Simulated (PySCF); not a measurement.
**CdC⁺ (quartet) at other levels of theory**

What do other methods print for CdC⁺ (quartet)?

Program: PySCF 2.14.0. Level of theory: each script names its method and basis. These are calculated values, not measurements.

6 further runs of the same task are left out: 2 for a known fault of the program, 4 that didn't finish.

## Step 1: The system as given

CdC⁺ (quartet): 2 atoms, charge 1, spin multiplicity 4.

Bond lengths: Cd1–C2 2.321 Å.

## Step 2: The run that the others are compared with

input.py

```python
from pyscf import gto, dft

mol = gto.M(
    atom='Cd 0 0 0; C 0 0 2.321',
    basis='3-21g',
    charge=1,
    spin=3,
    symmetry=True,
    verbose=4,
)
mf = dft.UKS(mol, xc='bp86')
mf.kernel()
mf.analyze()
print('orbital energies (hartree):', [e[max(0, n-3):n+3].round(4) for e, n in zip(mf.mo_energy, mol.nelec)])
```

Launch:

```
> OMP_NUM_THREADS=1 python input.py
```

The log of this run is left out.

Base result: E(SCF) = -5480.167978 Eh, 10 cycles, ⟨S²⟩ = 3.754.

No relativity is included for the heavy element. The bond length is a typed value, not an optimised one. The dipole of an ion depends on the origin. The quartet is typed in the script; nothing here shows that it is the ground state.

## Step 3: Pbe

Edit 1 changes functional: bp86 → pbe.

Changes to input.py since step 2:

```diff
@@ -10,3 +10,3 @@
 )
-mf = dft.UKS(mol, xc='bp86')
+mf = dft.UKS(mol, xc='pbe')
 mf.kernel()
```

Launch:

```
> OMP_NUM_THREADS=1 python input.py
```

Standard output:

```text
[lines on the frontier levels of each cycle are left out]
PySCF version 2.14.0

[INPUT] verbose = 4
[INPUT] num. atoms = 2
[INPUT] num. electrons = 53
[INPUT] charge = 1
[INPUT] spin (= nelec alpha-beta = 2S) = 3
[INPUT] symmetry True subgroup None
[INPUT] Mole.unit = angstrom
[INPUT] Symbol           X                Y                Z      unit          X                Y                Z       unit  Magmom
[INPUT]  1 Cd     0.000000000000   0.000000000000   0.000000000000 AA    0.000000000000   0.000000000000   0.000000000000 Bohr   0.0
[INPUT]  2 C      0.000000000000   0.000000000000   2.321000000000 AA    0.000000000000   0.000000000000   4.386054335116 Bohr   0.0

nuclear repulsion = 65.6626612429815
point group symmetry = Coov
symmetry origin: [0.         0.         0.48733937]
symmetry axis x: [1. 0. 0.]
symmetry axis y: [0. 1. 0.]
symmetry axis z: [0. 0. 1.]
num. orbitals of irrep A1 = 19
num. orbitals of irrep E1x = 10
num. orbitals of irrep E1y = 10
num. orbitals of irrep E2x = 3
num. orbitals of irrep E2y = 3
number of shells = 19
number of NR pGTOs = 96
number of NR cGTOs = 45
basis = 3-21g
ecp = {}

******** <class 'pyscf.dft.uks_symm.SymAdaptedUKS'> ********
method = SymAdaptedUKS
initial guess = minao
damping factor = 0
level_shift factor = 0
DIIS = <class 'pyscf.scf.diis.CDIIS'>
diis_start_cycle = 1
diis_space = 8
diis_damp = 0
SCF conv_tol = 1e-09
SCF conv_tol_grad = None
SCF max_cycles = 50
direct_scf = True
direct_scf_tol = 1e-13
number electrons alpha = 28  beta = 25
XC library pyscf.dft.libxc version 7.0.0
    S. Lehtola, C. Steigemann, M. J.T. Oliveira, and M. A.L. Marques.,  SoftwareX 7, 1–5 (2018)
XC functionals = pbe
    J. P. Perdew, K. Burke, and M. Ernzerhof.,  Phys. Rev. Lett. 77, 3865 (1996)
    J. P. Perdew, K. Burke, and M. Ernzerhof.,  Phys. Rev. Lett. 78, 1396 (1997)
    J. P. Perdew, K. Burke, and M. Ernzerhof.,  Phys. Rev. Lett. 77, 3865 (1996)
    J. P. Perdew, K. Burke, and M. Ernzerhof.,  Phys. Rev. Lett. 78, 1396 (1997)
radial grids:
    Treutler-Ahlrichs [JCP 102, 346 (1995); DOI:10.1063/1.469408] (M4) radial grids

becke partition: Becke, JCP 88, 2547 (1988); DOI:10.1063/1.454033
pruning grids: <function nwchem_prune>
grids dens level: 3
symmetrized grids: True
atomic radii adjust function: <function treutler_atomic_radii_adjust>
small_rho_cutoff = 0
Freeze 0 electrons in irreps []
    53 free electrons in irreps A1 E1x E1y E2x E2y
Set gradient conv threshold to 3.16228e-05
tot grids = 36512
init E= -5468.89733554064

cycle= 1 E= -5479.0942163097  delta_E= -10.2  |g|= 0.197  |ddm|=  1.4

cycle= 2 E= -5479.10916854574  delta_E= -0.015  |g|= 0.15  |ddm|= 0.406

cycle= 3 E= -5479.11353865664  delta_E= -0.00437  |g|= 0.0617  |ddm|= 0.215

cycle= 4 E= -5479.11578662512  delta_E= -0.00225  |g|= 0.0395  |ddm|= 0.225

cycle= 5 E= -5479.11751858923  delta_E= -0.00173  |g|= 0.00503  |ddm|= 0.0727

cycle= 6 E= -5479.11755336356  delta_E= -3.48e-05  |g|= 0.00108  |ddm|= 0.0115

cycle= 7 E= -5479.11755534799  delta_E= -1.98e-06  |g|= 0.000489  |ddm|= 0.00379

cycle= 8 E= -5479.11755567461  delta_E= -3.27e-07  |g|= 7.66e-05  |ddm|= 0.00153

cycle= 9 E= -5479.11755568308  delta_E= -8.47e-09  |g|= 2.51e-06  |ddm|= 0.000205

cycle= 10 E= -5479.11755568308  delta_E= 3.64e-12  |g|= 8.23e-07  |ddm|= 7.73e-06

Extra cycle  E= -5479.11755568307  delta_E= 5.46e-12  |g|= 1.67e-06  |ddm|= 4.54e-06
converged SCF energy = -5479.11755568307  <S^2> = 3.7540993  2S+1 = 4.0020491
**** SCF Summaries ****
Total Energy =                       -5479.117555683072169
Nuclear Repulsion Energy =              65.662661242981471
One-electron Energy =                -7683.277955537994785
Two-electron Energy =                 2138.497738611941259
Two-electron Coulomb Energy =         2293.871613022907241
DFT Exchange-Correlation Energy =     -155.373874410965811
TODO: total wave-function symmetry for Coov
alpha occupancy for each irrep:     A1  E1x  E1y  E2x  E2y
                                    14    6    6    0    0
beta  occupancy for each irrep:     A1  E1x  E1y  E2x  E2y
                                    13    5    5    0    0
**** MO energy ****
alpha MO #1 (A1 #1), energy= -937.297970668785 occ= 1
alpha MO #2 (A1 #2), energy= -136.866522352177 occ= 1
alpha MO #3 (E1x #1), energy= -127.20046563055 occ= 1
alpha MO #4 (E1y #1), energy= -127.20046563055 occ= 1
alpha MO #5 (A1 #3), energy= -127.200438641334 occ= 1
alpha MO #6 (A1 #4), energy= -25.7964260694923 occ= 1
alpha MO #7 (E1x #2), energy= -21.6820460075233 occ= 1
alpha MO #8 (E1y #2), energy= -21.6820460075233 occ= 1
alpha MO #9 (A1 #5), energy= -21.6807966395338 occ= 1
alpha MO #10 (E2x #1), energy= -15.0567112769272 occ= 1
alpha MO #11 (E2y #1), energy= -15.0567112769272 occ= 1
alpha MO #12 (A1 #6), energy= -15.055932997013 occ= 1
alpha MO #13 (E1x #3), energy= -15.0558914141357 occ= 1
alpha MO #14 (E1y #3), energy= -15.0558914141357 occ= 1
alpha MO #15 (A1 #7), energy= -10.1478927549277 occ= 1
alpha MO #16 (A1 #8), energy= -3.94121111706608 occ= 1
alpha MO #17 (A1 #9), energy= -2.62863183213847 occ= 1
alpha MO #18 (E1x #4), energy= -2.62765418764425 occ= 1
alpha MO #19 (E1y #4), energy= -2.62765418764425 occ= 1
alpha MO #20 (A1 #10), energy= -0.808804460816141 occ= 1
alpha MO #21 (E1x #5), energy= -0.79264639646187 occ= 1
alpha MO #22 (E1y #5), energy= -0.79264639646187 occ= 1
alpha MO #23 (E2x #2), energy= -0.790981294979726 occ= 1
alpha MO #24 (E2y #2), energy= -0.790981294979726 occ= 1
alpha MO #25 (A1 #11), energy= -0.717637594163882 occ= 1
alpha MO #26 (A1 #12), energy= -0.48304655507649 occ= 1
alpha MO #27 (E1x #6), energy= -0.405543437609478 occ= 1
alpha MO #28 (E1y #6), energy= -0.405543437609478 occ= 1
alpha MO #29 (A1 #13), energy= -0.384479703920778 occ= 0
alpha MO #30 (E1x #7), energy= -0.254615987072944 occ= 0
alpha MO #31 (E1y #7), energy= -0.254615987072944 occ= 0
alpha MO #32 (A1 #14), energy= -0.17662107199503 occ= 0
alpha MO #33 (A1 #15), energy= -0.115246957272767 occ= 0
alpha MO #34 (E1x #8), energy= -0.0597819475223744 occ= 0
alpha MO #35 (E1y #8), energy= -0.0597819475223744 occ= 0
alpha MO #36 (A1 #16), energy= -0.0403097346822316 occ= 0
alpha MO #37 (E1x #9), energy= 0.451270954984405 occ= 0
alpha MO #38 (E1y #9), energy= 0.451270954984405 occ= 0
alpha MO #39 (A1 #17), energy= 0.547591241869111 occ= 0
alpha MO #40 (A1 #18), energy= 0.855702116736976 occ= 0
alpha MO #41 (E2x #3), energy= 0.898245773303716 occ= 0
alpha MO #42 (E2y #3), energy= 0.898245773303716 occ= 0
alpha MO #43 (E1x #10), energy= 0.933427072161176 occ= 0
alpha MO #44 (E1y #10), energy= 0.933427072161176 occ= 0
alpha MO #45 (A1 #19), energy= 1.27489674675395 occ= 0
beta  MO #1 (A1 #1), energy= -937.297518326675 occ= 1
beta  MO #2 (A1 #2), energy= -136.86652469915 occ= 1
beta  MO #3 (A1 #3), energy= -127.200382740603 occ= 1
beta  MO #4 (E1x #1), energy= -127.20030920822 occ= 1
beta  MO #5 (E1y #1), energy= -127.20030920822 occ= 1
beta  MO #6 (A1 #4), energy= -25.7960700469034 occ= 1
beta  MO #7 (E1x #2), energy= -21.6817097646368 occ= 1
beta  MO #8 (E1y #2), energy= -21.6817097646368 occ= 1
beta  MO #9 (A1 #5), energy= -21.6803116745745 occ= 1
beta  MO #10 (E2x #1), energy= -15.056552474202 occ= 1
beta  MO #11 (E2y #1), energy= -15.056552474202 occ= 1
beta  MO #12 (A1 #6), energy= -15.0556931478318 occ= 1
beta  MO #13 (E1x #3), energy= -15.0555638809777 occ= 1
beta  MO #14 (E1y #3), energy= -15.0555638809777 occ= 1
beta  MO #15 (A1 #7), energy= -10.1156340346267 occ= 1
beta  MO #16 (A1 #8), energy= -3.94026945996886 occ= 1
beta  MO #17 (A1 #9), energy= -2.62715343821534 occ= 1
beta  MO #18 (E1x #4), energy= -2.62627516916211 occ= 1
beta  MO #19 (E1y #4), energy= -2.62627516916211 occ= 1
beta  MO #20 (A1 #10), energy= -0.797783400714178 occ= 1
beta  MO #21 (E1x #5), energy= -0.78731428636703 occ= 1
beta  MO #22 (E1y #5), energy= -0.78731428636703 occ= 1
beta  MO #23 (E2x #2), energy= -0.785780532143753 occ= 1
beta  MO #24 (E2y #2), energy= -0.785780532143753 occ= 1
beta  MO #25 (A1 #11), energy= -0.619804707452497 occ= 1
beta  MO #26 (A1 #12), energy= -0.427370674213156 occ= 0
beta  MO #27 (A1 #13), energy= -0.314378170679873 occ= 0
beta  MO #28 (E1x #6), energy= -0.296302636478936 occ= 0
beta  MO #29 (E1y #6), energy= -0.296302636478936 occ= 0
beta  MO #30 (E1x #7), energy= -0.206452062302202 occ= 0
beta  MO #31 (E1y #7), energy= -0.206452062302202 occ= 0
beta  MO #32 (A1 #14), energy= -0.137998216387634 occ= 0
beta  MO #33 (A1 #15), energy= -0.0824824504502584 occ= 0
beta  MO #34 (E1x #8), energy= -0.035266293858072 occ= 0
beta  MO #35 (E1y #8), energy= -0.035266293858072 occ= 0
beta  MO #36 (A1 #16), energy= -0.00711238303990003 occ= 0
beta  MO #37 (E1x #9), energy= 0.545616209360104 occ= 0
beta  MO #38 (E1y #9), energy= 0.545616209360104 occ= 0
beta  MO #39 (A1 #17), energy= 0.619326645531744 occ= 0
beta  MO #40 (A1 #18), energy= 0.915954929430896 occ= 0
beta  MO #41 (E2x #3), energy= 0.9169525865053 occ= 0
beta  MO #42 (E2y #3), energy= 0.9169525865053 occ= 0
beta  MO #43 (E1x #10), energy= 0.955415367684129 occ= 0
beta  MO #44 (E1y #10), energy= 0.955415367684129 occ= 0
beta  MO #45 (A1 #19), energy= 1.33192401209711 occ= 0
 ** Mulliken pop alpha/beta on meta-lowdin orthogonal AOs **
 ** Mulliken pop       alpha | beta **
pop of  0 Cd 1s        1.00000 | 1.00000
pop of  0 Cd 2s        0.99999 | 0.99999
pop of  0 Cd 3s        0.99995 | 0.99990
pop of  0 Cd 4s        0.99989 | 0.99971
pop of  0 Cd 5s        0.64013 | 0.12159
pop of  0 Cd 6s        0.01205 | 0.00144
pop of  0 Cd 2px       1.00000 | 1.00000
pop of  0 Cd 2py       1.00000 | 1.00000
pop of  0 Cd 2pz       1.00000 | 1.00000
pop of  0 Cd 3px       0.99996 | 0.99996
pop of  0 Cd 3py       0.99996 | 0.99996
pop of  0 Cd 3pz       0.99996 | 0.99997
pop of  0 Cd 4px       0.99984 | 0.99986
pop of  0 Cd 4py       0.99984 | 0.99986
pop of  0 Cd 4pz       0.99981 | 0.99984
pop of  0 Cd 5px       0.03745 | 0.00014
pop of  0 Cd 5py       0.03745 | 0.00014
pop of  0 Cd 5pz       0.00215 | 0.00545
pop of  0 Cd 6px       0.00027 | 0.00008
pop of  0 Cd 6py       0.00027 | 0.00008
pop of  0 Cd 6pz       0.00050 | 0.00027
pop of  0 Cd 3dxy      0.99999 | 0.99999
pop of  0 Cd 3dyz      0.99998 | 0.99998
pop of  0 Cd 3dz^2     0.99997 | 0.99997
pop of  0 Cd 3dxz      0.99998 | 0.99998
pop of  0 Cd 3dx2-y2    0.99999 | 0.99999
pop of  0 Cd 4dxy      0.99980 | 0.99962
pop of  0 Cd 4dyz      0.99952 | 0.99774
pop of  0 Cd 4dz^2     0.98946 | 0.99188
pop of  0 Cd 4dxz      0.99952 | 0.99774
pop of  0 Cd 4dx2-y2    0.99980 | 0.99962
pop of  0 Cd 5dxy      0.00021 | 0.00039
pop of  0 Cd 5dyz      0.00034 | 0.00034
pop of  0 Cd 5dz^2     0.00017 | 0.00030
pop of  0 Cd 5dxz      0.00034 | 0.00034
pop of  0 Cd 5dx2-y2    0.00021 | 0.00039
pop of  1 C 1s        0.99980 | 0.99982
pop of  1 C 2s        0.98713 | 0.82948
pop of  1 C 3s        0.00151 | 0.00202
pop of  1 C 2px       0.96042 | 0.00186
pop of  1 C 2py       0.96042 | 0.00186
pop of  1 C 2pz       0.36685 | 0.04796
pop of  1 C 3px       0.00222 | 0.00004
pop of  1 C 3py       0.00222 | 0.00004
pop of  1 C 3pz       0.00069 | 0.00044
In total            28.00000 | 25.00000
 ** Mulliken atomic charges   ( Nelec_alpha | Nelec_beta ) **
charge of  0Cd =      1.16476  (    23.71875     23.11648 )
charge of  1C =     -0.16476  (     4.28125      1.88352 )

WARN: System has nonzero charge 1; the dipole moment is origin-dependent.
Location of origin: [0. 0. 0.]

Dipole moment(X, Y, Z, Debye):  0.00000,  0.00000, -1.16495
orbital energies (hartree): [array([-0.483 , -0.4055, -0.4055, -0.3845, -0.2546, -0.2546]), array([-0.7858, -0.7858, -0.6198, -0.4274, -0.3144, -0.2963])]
```

Run time: 2.2 s. Hardware: 1 thread of AMD EPYC 7R13, shared host.

Result: E(SCF) = -5479.117556 Eh, 10 cycles, ⟨S²⟩ = 3.754.

(Part 1 of 2 ends here.)
